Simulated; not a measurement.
# AlAg: lattice vibrations and screening, part 3 of 4

This session takes AlAg and sets out to find the equilibrium cell, relax to small forces and stress, compute the phonons at Γ and, if it has a gap, its response to an electric field and read the electric field gradients at the nuclei.

DFT LDA, scalar-relativistic, plane waves, PAW. The steps go on from the part before.

## (5) Relaxing to 0.001 eV/Å, with the smearing for a metal

The response runs start from a cell at rest, found with their own mesh and filling of the bands.

input.yaml

```yaml
crystal:
  lattice:
    - [1.4451235798, 0.8343424878, 8.737072389]
    - [-1.4451235798, 0.8343424878, 8.737072389]
    - [0.0, -1.6686849756, 8.737072389]
  atoms:
    - { symbol: Al, position: [0.3757621926, 0.3757621926, 0.3757621926] }
    - { symbol: Al, position: [0.6242378074, 0.6242378074, 0.6242378074] }
    - { symbol: Ag, position: [0.8774119397, 0.8774119397, 0.8774119397] }
    - { symbol: Ag, position: [0.1225880603, 0.1225880603, 0.1225880603] }
basis:
  ecutwfc: 420
kpoints:
  mp_grid: { grid: [18, 18, 18] }
hamiltonian:
  xc: lda
scf:
  occupations: { method: fermi_dirac, width: 0.15 }
output:
  forces: true
  stress: true
  eigenvalues: true
relax:
  adjacent_minimum: "off"
  f_tol: 0.001
  max_steps: 60
  cell: { stress_tol: 0.01 }
```

The run is started by

```
$ dft run input.yaml --threads 1 --pin off --max-ram 3072MiB --backend cpu --events-out ev --progress --plain --runs-dir out
```

Standard output:

```text
Warning: RAYON_NUM_THREADS=1 ignored (pool sized by the plan → 1); use --threads N
basis.fft_grid_basis auto: the FFT boxes are laid along the combinations [[1, 0, -1], [0, 1, -1], [0, 0, 1]] of the cell's own vectors, 2.890, 2.890 and 8.895 Å long. The dense box has 20×20×60 points. Along the cell's own vectors, as sized, it would have 60×60×60, 9.00 times as many. Of the 12 symmetry operations that the crystal satisfies within crystal.symmetry.tolerance (time reversal apart; of a slab, those that keep its plane) the dense box along the cell's own vectors carries 12, and the one as laid loses 8 of those. basis.fft_grid_basis: typed keeps the cell's own vectors: state it where this run's energies or levels are differenced outside the engine with another run's, or held beside a run that keeps those vectors.
band count auto-derived: 28 (N_el = 44.0; filled up to band 22; 27 by the electrons, moments and atoms)
Engine: dft, aarch64-unknown-linux-gnu
Pseudopotentials: kind: paw
Pseudopotential: Al, paw, valence charge 3, recommended cutoff 420 eV (normal), Al.paw
Pseudopotential: Ag, paw, valence charge 19, recommended cutoff 420 eV (normal), Ag.paw
Functional definition: SPW92
  exchange = slater_x
  correlation = pw_c
Crystal: 4 atoms, lattice volume = 63.207 Å³
Basis set: ecut = 420 eV, 1235 PW (Γ), FFT grids on a1−a3, a2−a3, a3
Bands: 28, of which v1, the nominal top of the filled ones, is band 22 counted from 1 (21 counted from 0)
Symmetry: 12 space group operations
Space group: R-3m (ITA 166), of the structure as read, at distance tolerance 4.0e-5 Å
k-points: 580 of 5832
Non-local potential: Al, projectors of the file, l = 0: 2, l = 1: 2, l = 2: 1
Non-local potential: Ag, projectors of the file, l = 0: 3, l = 1: 2, l = 2: 2, l = 3: 1
PAW form: soft (Blöchl's): semilocal exchange-correlation on the pseudo side does not see the compensation charge
PAW frozen core: Al, regenerated for the run's functional, and the local potential with it (the file was generated under x = pbe(κ = 0.804, μ = 0.2195149727645171), c = pbe(β = 0.06672455060314922))
PAW frozen core: Ag, regenerated for the run's functional, and the local potential with it (the file was generated under x = pbe(κ = 0.804, μ = 0.2195149727645171), c = pbe(β = 0.06672455060314922))
PAW one-centre angular grid: Al, 110 points (default); XC on 64 Gauss nodes
PAW one-centre angular grid: Ag, 590 points (default); XC on 64 Gauss nodes
Initial density: superposition of atomic densities (neutral atoms: chi_scale 0, normalization atom), corrected by the library's trained network
Initial wavefunctions: pseudopotential atomic-orbital guess
Functional: x = slater, c = lda
SCF iter   1: F=—  HF=-15942.412330 eV  |F-HF|=—  |Δ(HF+E_count)|=         —  Δρ=9.55e-3  dr2=9.51e-2  ethr=1.77e-3  ⟨swp⟩=5.7  Hψ=65573  notcnv=0  defer=31
preconditioner: auto → Kerker (q_TF=auto, 2.568 Å⁻¹)  [metal: Δε(μ)=0.004 eV  Ē_g=9.392 eV  σ=0.150 eV  W_gap=0.01  n_scr=18 (ndim 8)  ℏωp=24.7 eV  f_vac=0.000  D(μ)=1.22/eV (n_scr^D=4)]
SCF iter   2: F=—  HF=-15942.398042 eV  |F-HF|=—  |Δ(HF+E_count)|=   1.43e-2  Δρ=3.93e-3  dr2=4.62e-2  ethr=2.16e-4  ⟨swp⟩=1.9  Hψ=26455  notcnv=0  defer=31
SCF iter   3: F=—  HF=-15942.393311 eV  |F-HF|=—  |Δ(HF+E_count)|=   4.73e-3  Δρ=1.76e-3  dr2=1.58e-2  ethr=1.05e-4  ⟨swp⟩=1.0  Hψ=16106  notcnv=0  defer=31
SCF iter   4: F=—  HF=-15942.391153 eV  |F-HF|=—  |Δ(HF+E_count)|=   2.16e-3  Δρ=4.43e-4  dr2=1.94e-4  ethr=3.60e-5  ⟨swp⟩=1.3  Hψ=16336  notcnv=0  defer=31
SCF iter   5: F=—  HF=-15942.391152 eV  |F-HF|=—  |Δ(HF+E_count)|=   5.22e-7  Δρ=9.71e-5  dr2=4.84e-6  ethr=4.41e-7  ⟨swp⟩=2.3  Hψ=22614  notcnv=0  defer=31
SCF iter   6: F=—  HF=-15942.391145 eV  |F-HF|=—  |Δ(HF+E_count)|=   7.60e-6  Δρ=2.72e-5  dr2=8.48e-7  ethr=1.10e-8  ⟨swp⟩=2.0  Hψ=22870  notcnv=0  defer=34
SCF iter   7: F=-15942.391144 eV  HF=-15942.391144 eV  |F-HF|=4.33e-9  |Δ(HF+E_count)|=   1.27e-7  Δρ=4.02e-6  dr2=1.08e-8  ethr=2.27e-10  ⟨swp⟩=4.3  Hψ=64079  notcnv=0
SCF 1 converged in 7 iterations: F = -15942.391144 eV  dr2 = 1.08e-8
relax step   1: F+E_penalty+E_count = -15942.39114445 eV  Δ(F+E_penalty+E_count) = +0.000e0 eV  max|allowed force component| = 2.410e-2 eV/Å  Δτ_max = 0.0000 Å  P = +0.075 GPa  Ω = 63.207 Å³  (7 SCF iters, dr2 threshold 1.00e-7 eV, accepted)
Crystal: 4 atoms, lattice volume = 63.303 Å³
Initial density: handed on by an earlier stage of this run
Initial wavefunctions: those handed on with the density
iter 1 solved again at ethr=2.33e-7 eV; its pass at ethr=3.10e-3 eV (dr2=1.03e-4 eV) is discarded
SCF iter   1: F=—  HF=-15942.391376 eV  |F-HF|=—  |Δ(HF+E_count)|=         —  Δρ=2.77e-4  dr2=8.15e-5  ethr=2.33e-7  ⟨swp⟩=2.2  Hψ=76654  notcnv=0
preconditioner: auto → Kerker (q_TF=auto, 2.568 Å⁻¹)  [metal: Δε(μ)=0.007 eV  Ē_g=9.370 eV  σ=0.150 eV  W_gap=0.01  n_scr=18 (ndim 8)  ℏωp=24.7 eV  f_vac=0.000  D(μ)=1.25/eV (n_scr^D=4)]
SCF iter   2: F=—  HF=-15942.391360 eV  |F-HF|=—  |Δ(HF+E_count)|=   1.56e-5  Δρ=1.64e-4  dr2=3.32e-5  ethr=1.85e-7  ⟨swp⟩=1.0  Hψ=16241  notcnv=0
SCF iter   3: F=—  HF=-15942.391351 eV  |F-HF|=—  |Δ(HF+E_count)|=   9.08e-6  Δρ=6.85e-5  dr2=3.83e-6  ethr=7.55e-8  ⟨swp⟩=2.3  Hψ=22753  notcnv=0
SCF iter   4: F=—  HF=-15942.391350 eV  |F-HF|=—  |Δ(HF+E_count)|=   1.18e-6  Δρ=1.38e-5  dr2=3.97e-7  ethr=8.71e-9  ⟨swp⟩=2.1  Hψ=24064  notcnv=0
SCF iter   5: F=-15942.391350 eV  HF=-15942.391350 eV  |F-HF|=1.47e-8  |Δ(HF+E_count)|=   6.19e-8  Δρ=3.25e-6  dr2=1.76e-8  ethr=2.50e-10  ⟨swp⟩=4.4  Hψ=53550  notcnv=0
SCF 2 converged in 5 iterations: F = -15942.391350 eV  dr2 = 1.76e-8
relax step   2: F+E_penalty+E_count = -15942.39135015 eV  Δ(F+E_penalty+E_count) = -2.057e-4 eV  max|allowed force component| = 9.729e-3 eV/Å  Δτ_max = 0.0029 Å  P = -0.090 GPa  Ω = 63.303 Å³  energy of the carried Pulay correction = -2.755e-5 eV  (5 SCF iters, dr2 threshold 1.10e-7 eV, accepted)
Crystal: 4 atoms, lattice volume = 63.257 Å³
iter 1 solved again at ethr=9.01e-8 eV; its pass at ethr=3.10e-3 eV (dr2=3.97e-5 eV) is discarded
SCF iter   1: F=—  HF=-15942.391390 eV  |F-HF|=—  |Δ(HF+E_count)|=         —  Δρ=1.25e-4  dr2=4.25e-5  ethr=9.01e-8  ⟨swp⟩=1.1  Hψ=63156  notcnv=0
preconditioner: auto → Kerker (q_TF=auto, 2.568 Å⁻¹)  [metal: Δε(μ)=0.007 eV  Ē_g=9.372 eV  σ=0.150 eV  W_gap=0.01  n_scr=18 (ndim 8)  ℏωp=24.7 eV  f_vac=0.000  D(μ)=1.25/eV (n_scr^D=4)]
SCF iter   2: F=—  HF=-15942.391395 eV  |F-HF|=—  |Δ(HF+E_count)|=   5.51e-6  Δρ=5.29e-5  dr2=1.22e-5  ethr=9.01e-8  ⟨swp⟩=1.0  Hψ=16240  notcnv=0
SCF iter   3: F=—  HF=-15942.391382 eV  |F-HF|=—  |Δ(HF+E_count)|=   1.29e-5  Δρ=1.80e-5  dr2=2.10e-6  ethr=2.76e-8  ⟨swp⟩=1.0  Hψ=16246  notcnv=0
SCF iter   4: F=—  HF=-15942.391382 eV  |F-HF|=—  |Δ(HF+E_count)|=   2.16e-7  Δρ=7.13e-6  dr2=7.75e-8  ethr=4.78e-9  ⟨swp⟩=1.3  Hψ=16429  notcnv=0
SCF iter   5: F=-15942.391382 eV  HF=-15942.391382 eV  |F-HF|=4.07e-9  |Δ(HF+E_count)|=   1.24e-8  Δρ=2.03e-6  dr2=5.15e-9  ethr=7.43e-11  ⟨swp⟩=4.0  Hψ=51863  notcnv=0
SCF 3 converged in 5 iterations: F = -15942.391382 eV  dr2 = 5.15e-9
relax step   3: F+E_penalty+E_count = -15942.39138209 eV  Δ(F+E_penalty+E_count) = -3.194e-5 eV  max|allowed force component| = 4.559e-3 eV/Å  Δτ_max = 0.0006 Å  P = -0.001 GPa  Ω = 63.257 Å³  energy of the carried Pulay correction = -1.444e-5 eV  (5 SCF iters, dr2 threshold 3.27e-8 eV, accepted)
Crystal: 4 atoms, lattice volume = 63.258 Å³
iter 1 solved again at ethr=1.03e-9 eV; its pass at ethr=3.10e-3 eV (dr2=4.52e-7 eV) is discarded
SCF iter   1: F=—  HF=-15942.391385 eV  |F-HF|=—  |Δ(HF+E_count)|=         —  Δρ=2.69e-5  dr2=4.54e-7  ethr=1.03e-9  ⟨swp⟩=2.0  Hψ=75636  notcnv=0
preconditioner: auto → Kerker (q_TF=auto, 2.568 Å⁻¹)  [metal: Δε(μ)=0.003 eV  Ē_g=9.376 eV  σ=0.150 eV  W_gap=0.00  n_scr=18 (ndim 8)  ℏωp=24.7 eV  f_vac=0.000  D(μ)=1.25/eV (n_scr^D=4)]
SCF iter   2: F=—  HF=-15942.391385 eV  |F-HF|=—  |Δ(HF+E_count)|=   8.36e-8  Δρ=1.45e-5  dr2=1.88e-7  ethr=1.03e-9  ⟨swp⟩=1.6  Hψ=20770  notcnv=0
SCF iter   3: F=—  HF=-15942.391384 eV  |F-HF|=—  |Δ(HF+E_count)|=   4.17e-8  Δρ=4.99e-6  dr2=2.97e-8  ethr=4.28e-10  ⟨swp⟩=1.3  Hψ=16505  notcnv=0
SCF iter   4: F=—  HF=-15942.391384 eV  |F-HF|=—  |Δ(HF+E_count)|=   8.49e-9  Δρ=1.37e-6  dr2=1.76e-9  ethr=6.74e-11  ⟨swp⟩=2.1  Hψ=23385  notcnv=0
SCF iter   5: F=-15942.391384 eV  HF=-15942.391384 eV  |F-HF|=2.91e-11  |Δ(HF+E_count)|=  3.77e-10  Δρ=2.79e-7  dr2=3.58e-11  ethr=2.95e-12  ⟨swp⟩=4.0  Hψ=51604  notcnv=0
SCF 4 converged in 5 iterations: F = -15942.391384 eV  dr2 = 3.58e-11
relax step   4: F+E_penalty+E_count = -15942.39138448 eV  Δ(F+E_penalty+E_count) = -2.383e-6 eV  max|allowed force component| = 1.357e-3 eV/Å  Δτ_max = 0.0003 Å  P = +0.001 GPa  Ω = 63.258 Å³  energy of the carried Pulay correction = -1.463e-5 eV  (5 SCF iters, dr2 threshold 1.30e-9 eV, accepted)
Crystal: 4 atoms, lattice volume = 63.259 Å³
iter 1 solved again at ethr=6.24e-10 eV; its pass at ethr=3.10e-3 eV (dr2=2.75e-7 eV) is discarded
SCF iter   1: F=—  HF=-15942.391384 eV  |F-HF|=—  |Δ(HF+E_count)|=         —  Δρ=2.34e-5  dr2=2.73e-7  ethr=6.24e-10  ⟨swp⟩=2.0  Hψ=75639  notcnv=0
SCF iter   2: F=—  HF=-15942.391384 eV  |F-HF|=—  |Δ(HF+E_count)|=   5.36e-8  Δρ=1.25e-5  dr2=6.69e-8  ethr=6.21e-10  ⟨swp⟩=2.0  Hψ=23644  notcnv=0
SCF iter   3: F=—  HF=-15942.391384 eV  |F-HF|=—  |Δ(HF+E_count)|=   1.56e-8  Δρ=3.61e-6  dr2=1.34e-8  ethr=1.52e-10  ⟨swp⟩=1.9  Hψ=23169  notcnv=0
SCF iter   4: F=—  HF=-15942.391384 eV  |F-HF|=—  |Δ(HF+E_count)|=   2.13e-9  Δρ=8.38e-7  dr2=1.69e-9  ethr=3.04e-11  ⟨swp⟩=1.1  Hψ=16285  notcnv=0
SCF iter   5: F=-15942.391384 eV  HF=-15942.391384 eV  |F-HF|=7.82e-11  |Δ(HF+E_count)|=  3.24e-10  Δρ=2.95e-7  dr2=8.40e-11  ethr=1.00e-12  ⟨swp⟩=3.0  Hψ=59563  notcnv=0
SCF 5 converged in 5 iterations: F = -15942.391384 eV  dr2 = 8.40e-11
relax step   5: F+E_penalty+E_count = -15942.39138433 eV  Δ(F+E_penalty+E_count) = +1.501e-7 eV  max|allowed force component| = 1.184e-3 eV/Å  Δτ_max = 0.0003 Å  P = +0.000 GPa  Ω = 63.259 Å³  energy of the carried Pulay correction = -1.483e-5 eV  (5 SCF iters, dr2 threshold 1.15e-10 eV, accepted)
iter 1 solved again at ethr=4.27e-10 eV; its pass at ethr=3.10e-3 eV (dr2=1.88e-7 eV) is discarded
SCF iter   1: F=—  HF=-15942.391385 eV  |F-HF|=—  |Δ(HF+E_count)|=         —  Δρ=1.31e-5  dr2=1.94e-7  ethr=4.27e-10  ⟨swp⟩=2.0  Hψ=75630  notcnv=0
SCF iter   2: F=—  HF=-15942.391384 eV  |F-HF|=—  |Δ(HF+E_count)|=   2.56e-8  Δρ=7.20e-6  dr2=6.45e-8  ethr=4.27e-10  ⟨swp⟩=1.0  Hψ=16240  notcnv=0
SCF iter   3: F=—  HF=-15942.391384 eV  |F-HF|=—  |Δ(HF+E_count)|=   1.05e-8  Δρ=2.54e-6  dr2=1.53e-8  ethr=1.47e-10  ⟨swp⟩=1.3  Hψ=18032  notcnv=0
SCF iter   4: F=—  HF=-15942.391384 eV  |F-HF|=—  |Δ(HF+E_count)|=   1.95e-9  Δρ=7.41e-7  dr2=1.30e-9  ethr=3.47e-11  ⟨swp⟩=2.0  Hψ=21700  notcnv=0
SCF iter   5: F=-15942.391384 eV  HF=-15942.391384 eV  |F-HF|=5.46e-11  |Δ(HF+E_count)|=  2.16e-10  Δρ=2.21e-7  dr2=6.15e-11  ethr=1.00e-12  ⟨swp⟩=2.7  Hψ=57930  notcnv=0
SCF 6 converged in 5 iterations: F = -15942.391384 eV  dr2 = 6.15e-11
relax step   6: F+E_penalty+E_count = -15942.39138447 eV  Δ(F+E_penalty+E_count) = -1.441e-7 eV  max|allowed force component| = 2.305e-5 eV/Å  Δτ_max = 0.0001 Å  P = -0.000 GPa  Ω = 63.259 Å³  energy of the carried Pulay correction = -1.489e-5 eV  (5 SCF iters, dr2 threshold 8.76e-11 eV, accepted)
Initial wavefunctions: pseudopotential atomic-orbital guess (no wavefunctions were taken with the density)
iter 1 solved again at ethr=1.90e-7 eV; its pass at ethr=3.10e-3 eV (dr2=8.37e-5 eV) is discarded
SCF iter   1: F=—  HF=-15942.391408 eV  |F-HF|=—  |Δ(HF+E_count)|=         —  Δρ=3.34e-6  dr2=1.05e-9  ethr=1.90e-7  ⟨swp⟩=3.0  Hψ=104436  notcnv=0
eigensolver tolerance schedule: the retry pair's looser diagonalisation over-reported the residual by 80104.95 of it (diagonalisation noise at an unbounded share of the residual, at the tolerance the schedule requests for it); recorded, not acted on — ethr = c·dr2/N_el stays at c = 1.0e-1
SCF iter   2: F=—  HF=-15942.391402 eV  |F-HF|=—  |Δ(HF+E_count)|=   6.00e-6  Δρ=1.73e-6  dr2=3.24e-10  ethr=2.38e-12  ⟨swp⟩=3.0  Hψ=36435  notcnv=0
SCF iter   3: F=—  HF=-15942.391402 eV  |F-HF|=—  |Δ(HF+E_count)|=  4.53e-10  Δρ=4.74e-7  dr2=2.33e-11  ethr=1.00e-12  ⟨swp⟩=1.9  Hψ=21516  notcnv=0
SCF iter   4: F=—  HF=-15942.391402 eV  |F-HF|=—  |Δ(HF+E_count)|=  4.18e-11  Δρ=3.40e-8  dr2=1.67e-12  ethr=1.00e-12  ⟨swp⟩=1.0  Hψ=16240  notcnv=0
SCF iter   5: F=-15942.391402 eV  HF=-15942.391402 eV  |F-HF|=1.82e-12  |Δ(HF+E_count)|=  1.82e-12  Δρ=1.38e-8  dr2=4.51e-13  ethr=1.00e-12  ⟨swp⟩=4.3  Hψ=54532  notcnv=0
SCF 7 converged in 5 iterations: F = -15942.391402 eV  dr2 = 4.51e-13
relax step   7: F+E_penalty+E_count = -15942.39140179 eV  Δ(F+E_penalty+E_count) = -1.732e-5 eV  max|allowed force component| = 3.006e-5 eV/Å  Δτ_max = 0.0000 Å  P = +0.000 GPa  Ω = 63.259 Å³  stress off target by 1.86e-3 GPa  SCF on the basis re-selected at this cell (its energy is not comparable with the rows above)  (5 SCF iters)
basis re-selected at this cell: Δ(F+E_penalty+E_count) = -1.732e-5 eV, ΔP = +0.000 GPa vs the last step (what re-selecting the basis moved, of the pressure what is left beyond the Pulay correction that the steps carried, after the strain that the cell walked since its last selection, with what the two solves' SCF thresholds leave and, on support functions, any second-order correction that the steps lacked; it is no measure of the basis error at this ecutwfc). This SCF's stress stands 1.86e-3 GPa from its target on what of the cell is left free (relax.cell.stress_tol is 1.00e-2 GPa) and its largest allowed force component is 3.01e-5 eV/Å (relax.f_tol is 1.00e-3 eV/Å): within both
SCF converged after 5 iterations
Free energy (F): -15942.391402 eV
Harris-Foulkes:  -15942.391402 eV  (|F-HF|=1.82e-12)
Internal energy: -15942.299489 eV  (E = F + TS)
E sigma→0 (E₀):  -15942.345445 eV
Entropy (-TS):   -0.091913 eV (-22.978 meV/atom)
Fermi energy:    13.638532 eV
--- Per-component energies (eV) ---
  E_band       = -580.597290
  E_kinetic    = 1103.012174
  E_local      = -9361.025919  (includes V_loc(G=0)·N_el)
  E_nonlocal   = 192.613223
  E_hartree    = 4423.456532
  E_xc         = -448.495001
  E_vxc        = -531.022783  (∫ρ·V_xc dr)
  E_paw        = -8425.149031  (= ΣΔE_a)
  E_vpaw       = -831.087529  (= ΣTr[D̂ρ^β])
  E_aug_tail   = 0.000519  (compensation charges beyond the density's cutoff)
  E_ewald      = -3428.273034
  E_core_change = 1.561048  (= ΣΔE_core)
  E_smearing   = -0.091913  (= −TS)
  E_closure    = 0.000000  (closes the sum)
  Σ components = -15942.391402   (vs F -15942.391402, Δ=0.00e0)
--- Forces (eV/Å), atoms counted from 1 ---
  atom   1  Al     0.00000000    -0.00000000    -0.00003006
  atom   2  Al     0.00000000     0.00000000     0.00003006
  atom   3  Ag     0.00000000    -0.00000000    -0.00001338
  atom   4  Ag     0.00000000     0.00000000     0.00001338
  max |Σ_I F_I| component: 3.47e-18 eV/Å
--- Stress (GPa, compression-positive) ---
        0.001162      -0.000000       0.000000
       -0.000000       0.001162       0.000000
        0.000000       0.000000      -0.001857
  P = ⅓ Tr σ = 0.0002 GPa (0.002 kbar)
--- Band table (eV; the first three rows and the last of 580) ---
  k-point 0: bands = ["-78.8672", "-78.8568", "-42.5044", "-42.4103", "-42.3165", "-42.3165", "-42.3012", "-42.3012", "2.9531", "5.1693", "6.0825", "6.8415", "8.1121", "8.2728", "8.2728", "8.2973", "8.2973", "9.1071", "9.1071", "9.5492", "9.5492", "11.3124", "13.9305", "22.1986", "22.7081", "24.1475", "24.1475", "24.6367"]
  k-point 1: bands = ["-78.8668", "-78.8565", "-42.5034", "-42.4107", "-42.3200", "-42.3176", "-42.3048", "-42.3019", "3.0257", "5.2289", "6.1701", "6.8839", "8.1109", "8.2530", "8.2769", "8.3171", "8.3314", "9.0747", "9.0932", "9.4147", "9.5523", "11.5285", "13.9902", "22.1415", "22.7168", "22.9388", "23.3354", "24.7690"]
  k-point 2: bands = ["-78.8657", "-78.8558", "-42.5005", "-42.4121", "-42.3298", "-42.3208", "-42.3154", "-42.3042", "3.2421", "5.4034", "6.4214", "7.0004", "8.0798", "8.2082", "8.2385", "8.4233", "8.4462", "8.9216", "9.0645", "9.2384", "9.5587", "12.0232", "14.1739", "20.8536", "22.3210", "22.4405", "22.7738", "23.5178"]
  k-point 579: bands = ["-78.8672", "-78.8568", "-42.5044", "-42.4102", "-42.3165", "-42.3165", "-42.3012", "-42.3012", "3.0819", "4.4992", "6.5600", "7.2801", "8.2728", "8.2728", "8.2973", "8.2973", "8.9898", "9.0837", "9.1068", "9.1068", "9.5495", "9.5495", "16.2551", "18.6786", "24.1444", "24.1444", "24.5653", "24.5653"]
--- Relaxed structure (6 steps of the walk, 6 accepted, 1 SCFs on fresh bases) ---
  F+E_penalty+E_count = -15942.39140179 eV   max|allowed force component| = 3.006e-5 eV/Å   (the final SCF, on the basis selected at the relaxed cell)
  cell:  # Å, volume = 63.2590 Å³
    - [1.4472667413123612, 0.8355798426858864, 8.718349808177384]
    - [-1.4472667413123612, 0.8355798426858864, 8.718349808177384]
    - [7.401258208071689e-34, -1.6711596853717698, 8.718349808177384]
  atoms:
    - { symbol: Al, position: [0.37568123667603737, 0.37568123667603737, 0.37568123667603737] }
    - { symbol: Al, position: [0.6243187633239624, 0.6243187633239624, 0.6243187633239625] }
    - { symbol: Ag, position: [0.8774487187420136, 0.8774487187420136, 0.8774487187420135] }
    - { symbol: Ag, position: [0.12255128125798607, 0.12255128125798607, 0.12255128125798609] }
```

It took 5.8 min on 1 thread of Arm Neoverse V1, shared host; peak memory 0.93 GiB.

Relaxation path:

| step | energy from step 1 (eV/cell) | largest force component (eV/Å) | pressure (GPa) | volume (Å³) |
| --- | --- | --- | --- | --- |
| 1 | 0.0000 | 0.0241 | 0.07 | 63.21 |
| 2 | -0.0002 | 0.0097 | -0.09 | 63.30 |
| 3 | -0.0002 | 0.0046 | 0.00 | 63.26 |
| 4 | -0.0002 | 0.0014 | 0.00 | 63.26 |
| 5 | -0.0002 | 0.0012 | 0.00 | 63.26 |
| 6 | -0.0002 | 0.0000 | 0.00 | 63.26 |
| 7 | -0.0003 | 0.0000 | 0.00 | 63.26 |

Step 1 is the start. Step 7 repeats the geometry before it on a plane-wave basis chosen anew for that cell, so its energy need not be comparable with the rows above.

Lengths and angles in the start's conventional setting:

|  | before | after | change |
| --- | --- | --- | --- |
| a (Å) | 2.890 | 2.895 | +0.1 % |
| b (Å) | 2.890 | 2.895 | +0.1 % |
| c (Å) | 26.211 | 26.155 | -0.2 % |
| volume (Å³/atom) | 15.80 | 15.81 | +0.1 % |
| shortest distance (Å) | 2.683 | 2.682 | 0.0 % |
| space group (0.01 Å) | R-3m | R-3m | same |

The run keeps the 12 symmetry operations of the start, so it could not have lowered the symmetry.

(Continued in part 4 of 4.)
